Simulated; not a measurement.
# ThS: restoring forces

ThS is deformed so: atom 1 (Th) moved by (0.069, 0.069, 0.069) Å. What stress and forces result, by LAPW, PAW and all-electron datasets made for the crystal?

Computed with an electronic-structure code (DFT PBE, scalar-relativistic, unless a step's input says otherwise).

## Step 1: The structure to begin with

It takes space group Fm-3m (No. 225, cubic). Conventional cell: a = 5.682 Å, b = 5.682 Å, c = 5.682 Å, α = 90.00°, β = 90.00°, γ = 90.00°. Th (site symmetry m-3m) has 6 S at 2.84 Å as nearest neighbours. Around S (site symmetry m-3m) lie 6 Th at 2.84 Å.

Structure file:

```
CELL_PARAMETERS angstrom
0.00000 2.84100 2.84100
2.84100 0.00000 2.84100
2.84100 2.84100 0.00000
ATOMIC_POSITIONS crystal
Th 0.00000 0.00000 0.00000
S 0.50000 0.50000 0.50000
```

Atoms are numbered in the order of the input: Th1, S2.

## Step 2: After the deformation

Space group Fm-3m before, R3m after.

## Step 3: Full-potential LAPW

input.yaml reads:

```yaml
crystal:
  lattice:
    - [0.0, 2.841, 2.841]
    - [2.841, 0.0, 2.841]
    - [2.841, 2.841, 0.0]
  atoms:
    - { symbol: Th, position: [0.0121932418, 0.0121932418, 0.0121932418] }
    - { symbol: S, position: [0.5, 0.5, 0.5] }
kpoints:
  mp_grid: { grid: [8, 8, 8] }
scf:
  occupations: { method: fermi_dirac, width: 0.01 }
hamiltonian:
  xc: pbe
  pseudopotentials: { kind: all_electron, lapw: { basis_error: 0.001 } }
output:
  forces: true
  stress: true
  eigenvalues: true
```

Log, shortened:

```text
LAPW: plane waves up to 7.083 Å⁻¹, error target 1.0e-3 eV per atom; small_component_spin mean_spin; S in spheres of 1.255 Å, 14 of its electrons in bands, Dirac shells []; Th in spheres of 1.518 Å, 30 of its electrons in bands, Dirac shells []
[...]
Pseudopotentials: kind: all_electron
Pseudopotential: Th, LAPW, valence charge 30, Koelling and Harmon's equation, gaussian nucleus
Pseudopotential: S, LAPW, valence charge 14, Koelling and Harmon's equation, gaussian nucleus
Functional definition: PBE
[...]
Crystal: 2 atoms, lattice volume = 45.861 Å³
Basis set: ecut = 191.151429839969 eV, 283 PW (Γ), exchange–correlation at level 2
Bands: 27, of which v1, the nominal top of the filled ones, is band 22 counted from 1 (21 counted from 0)
Symmetry: 6 space group operations
Space group: R3m (ITA 160), of the structure as read, at distance tolerance 3.6e-5 Å
k-points: 65 of 512 (time reversal used)
[...]
SCF iter   1: F=—  HF=-730169.201488 eV  |F-HF|=—  |Δ(HF+E_count)|=         —  Δρ=1.85e-2  dr2=2.81e-1  ethr=6.39e-4  ⟨swp⟩=2.5  Hψ=11720  notcnv=0
[...]
the basis was enlarged: its passes take 319.0 KiB over the memory plan, 1 of 1 planned eigensolver slots
[...]
SCF iter   9: F=-730169.087810 eV  HF=-730169.087810 eV  |F-HF|=1.84e-8  |Δ(HF+E_count)|=   6.24e-8  Δρ=9.38e-6  dr2=5.46e-8  ethr=9.81e-10  ⟨swp⟩=3.0  Hψ=5568  notcnv=0
[...]
SCF converged after 9 iterations
Free energy (F): -730169.087810 eV
[...]
E sigma→0 (E₀):  -730169.087232 eV
Entropy (-TS):   -0.001156 eV (-0.578 meV/atom)
Fermi energy:    19.285165 eV
[...]
--- Forces (eV/Å), atoms counted from 1 ---
  atom   1  Th    -0.57673922    -0.57673922    -0.57673922
  atom   2  S      0.57674086     0.57674086     0.57674086
[...]
--- Stress (GPa, compression-positive) ---
        3.091127      -0.384230      -0.384230
       -0.384230       3.091127      -0.384230
       -0.384230      -0.384230       3.091127
  P = ⅓ Tr σ = 3.0911 GPa (30.911 kbar)
--- Band table (eV; the first three rows and the last of 65) ---
[...]
```

Wall time 27 s (1 thread, shared host).

Read from it: pressure 3.09 GPa; no gap; largest force 0.999 eV/Å.

## Step 4: Frozen-core PAW

input.yaml: that of step 3 with these lines changed.

```diff
@@ -14,3 +14,3 @@
   xc: pbe
-  pseudopotentials: { kind: all_electron, lapw: { basis_error: 0.001 } }
+  pseudopotentials: { kind: paw }
 output:
@@ -19 +19,2 @@
   eigenvalues: true
+  efg: { contact_densities: true }
```

Log, shortened:

```text
Th: output.efg is read without spin–orbit coupling, which moves field gradients at and beside such atoms by some per cent and up to a factor of two; PAW files take it under magnetization.noncollinear and magnetization.spin_orbit
[...]
Pseudopotentials: kind: paw
Pseudopotential: Th, paw, valence charge 12, recommended cutoff 420 eV (normal)
Pseudopotential: S, paw, valence charge 6, recommended cutoff 420 eV (normal)
Functional definition: PBE
[...]
Crystal: 2 atoms, lattice volume = 45.861 Å³
Basis set: ecut = 420 eV, 893 PW (Γ), exchange–correlation on 54×54×54 points (8 copies of the dense FFT grid, shifted against one another)
Bands: 13, of which v1, the nominal top of the filled ones, is band 9 counted from 1 (8 counted from 0)
Symmetry: 6 space group operations
Space group: R3m (ITA 160), of the structure as read, at distance tolerance 3.6e-5 Å
[...]
--- Forces (eV/Å), atoms counted from 1 ---
  atom   1  Th    -0.57673380    -0.57673380    -0.57673380
  atom   2  S      0.57673531     0.57673531     0.57673531
[...]
--- Stress (GPa, compression-positive) ---
        3.035319      -0.382204      -0.382204
       -0.382204       3.035319      -0.382204
       -0.382204      -0.382204       3.035319
  P = ⅓ Tr σ = 3.0353 GPa (30.353 kbar)
--- PAW observables at the nuclei: V_zz in 10²¹ V/m², potentials from the cell's mean, atoms counted from 1 ---
  atom   1  Th V_zz =    +1.657776   η = 0.0000   by run symmetry: allowed
            electrostatic potential = -20420.512025 V   contact ρ = 31074526.418725 e/Å³
  atom   2  S  V_zz =    +0.136126   η = 0.0000   by run symmetry: allowed
            electrostatic potential = -1642.683266 V   contact ρ = 19765.041738 e/Å³
--- Band table (eV; the first three rows and the last of 65) ---
  k-point 0: bands = ["-24.6879", "-2.4390", "-2.4286", "-2.4286", "0.2440", "10.9357", "10.9489", "10.9489", "14.6261", "14.6261", "14.6891", "15.8671", "15.8739"]
[...]
```

Run time: 8.6 s. Hardware: 1 thread, shared host.

In short: pressure 3.04 GPa; no gap; largest force 0.999 eV/Å; Vzz Th1 1.66 (η = 0.00), S2 0.14 (η = 0.00) (10²¹ V/m²).

## Step 5: All-electron PAW on datasets made for the crystal

input.yaml: that of step 4 with these lines changed.

```diff
@@ -14,3 +14,3 @@
   xc: pbe
-  pseudopotentials: { kind: paw }
+  pseudopotentials: { kind: all_electron, datasets: crystal }
 output:
```

Log, shortened:

```text
[...]
band count auto-derived: 22 (N_el = 18.0; filled up to band 9; 13 by the electrons, moments and atoms)
Th: output.efg is read without spin–orbit coupling, which moves field gradients at and beside such atoms by some per cent and up to a factor of two; PAW files take it under magnetization.noncollinear and magnetization.spin_orbit
[...]
Pseudopotentials: kind: all_electron
Pseudopotential: Th, paw, valence charge 12, recommended cutoff 300 eV (normal), Koelling and Harmon's equation, gaussian nucleus
Pseudopotential: S, paw, valence charge 6, recommended cutoff 300 eV (normal), Koelling and Harmon's equation, gaussian nucleus
Functional definition: PBE
[...]
Crystal: 2 atoms, lattice volume = 45.861 Å³
Basis set: ecut = 300 eV, 537 PW (Γ), exchange–correlation on 48×48×48 points (8 copies of the dense FFT grid, shifted against one another)
[...]
  atom   1  Th    -0.57683646    -0.57683646    -0.57683646
  atom   2  S      0.57682123     0.57682123     0.57682123
[...]
--- Stress (GPa, compression-positive) ---
        3.088313      -0.384151      -0.384151
       -0.384151       3.088313      -0.384151
       -0.384151      -0.384151       3.088313
  P = ⅓ Tr σ = 3.0883 GPa (30.883 kbar)
--- PAW observables at the nuclei: V_zz in 10²¹ V/m², potentials from the cell's mean, atoms counted from 1 ---
  atom   1  Th V_zz =    +1.660591   η = 0.0000   by run symmetry: allowed
            electrostatic potential = -20420.580522 V   contact ρ = 31046988.569335 e/Å³
  atom   2  S  V_zz =    +0.135959   η = 0.0000   by run symmetry: allowed
            electrostatic potential = -1642.542181 V   contact ρ = 19783.139287 e/Å³
--- Band table (eV; the first three rows and the last of 65) ---
  k-point 0: bands = ["-20.5386", "1.7091", "1.7196", "1.7196", "4.3898", "15.0816", "15.0948", "15.0948", "18.7725", "18.7725", "18.8356", "20.0149", "20.0206", "20.0206", "20.0279", "21.8845", "21.8850", "21.8850", "22.9000", "22.9000"]
[...]
```

Run time: 32 s. Hardware: 1 thread, shared host.

Result: pressure 3.09 GPa; no gap; largest force 0.999 eV/Å; Vzz Th1 1.66 (η = 0.00), S2 0.14 (η = 0.00) (10²¹ V/m²).

## Step 6: Side by side

Stress (GPa, compression positive):

```
          method    xx    yy    zz     yz     xz     xy
            LAPW  3.09  3.09  3.09  -0.38  -0.38  -0.38
             PAW  3.04  3.04  3.04  -0.38  -0.38  -0.38
crystal datasets  3.09  3.09  3.09  -0.38  -0.38  -0.38
```

Forces (eV/Å):

```
atom  LAPW x  LAPW y  LAPW z   PAW x   PAW y   PAW z  crystal datasets x  crystal datasets y  crystal datasets z
 Th1  -0.577  -0.577  -0.577  -0.577  -0.577  -0.577              -0.577              -0.577              -0.577
  S2   0.577   0.577   0.577   0.577   0.577   0.577               0.577               0.577               0.577
```

| method | pressure (GPa) | largest force (eV/Å) | Vzz Th1 (10²¹ V/m²) | Vzz S2 (10²¹ V/m²) | SCF cycles, all passes | time |
| --- | --- | --- | --- | --- | --- | --- |
| LAPW | 3.09 | 0.999 | – | – | 9 | 27 s |
| PAW | 3.04 | 0.999 | 1.66 | 0.14 | 6 | 8.6 s |
| crystal datasets | 3.09 | 0.999 | 1.66 | 0.14 | 9 | 32 s |

## Step 7: What came out

| quantity | value |
| --- | --- |
| pressure | LAPW 3.09, PAW 3.04, crystal datasets 3.09 GPa |
| largest shear or deviatoric stress (LAPW) | 0.38 GPa |
| force on Th1 along the move | -0.999 eV/Å |

What this shows: Th1 feels a force against its move, a stiffness of 8.32 eV/Å² with all periodic images moving together. No run of the undeformed cell stands beside it, so the pressure holds what the given cell had before the change. PAW: stress within 0.06 GPa of LAPW, forces within 1 meV/Å. Crystal datasets: stress within 0.01 GPa of LAPW, forces within 1 meV/Å. Spin-orbit coupling is left out, though the cell holds Th; in elements this heavy it can shift bands and gaps by tenths of an eV.
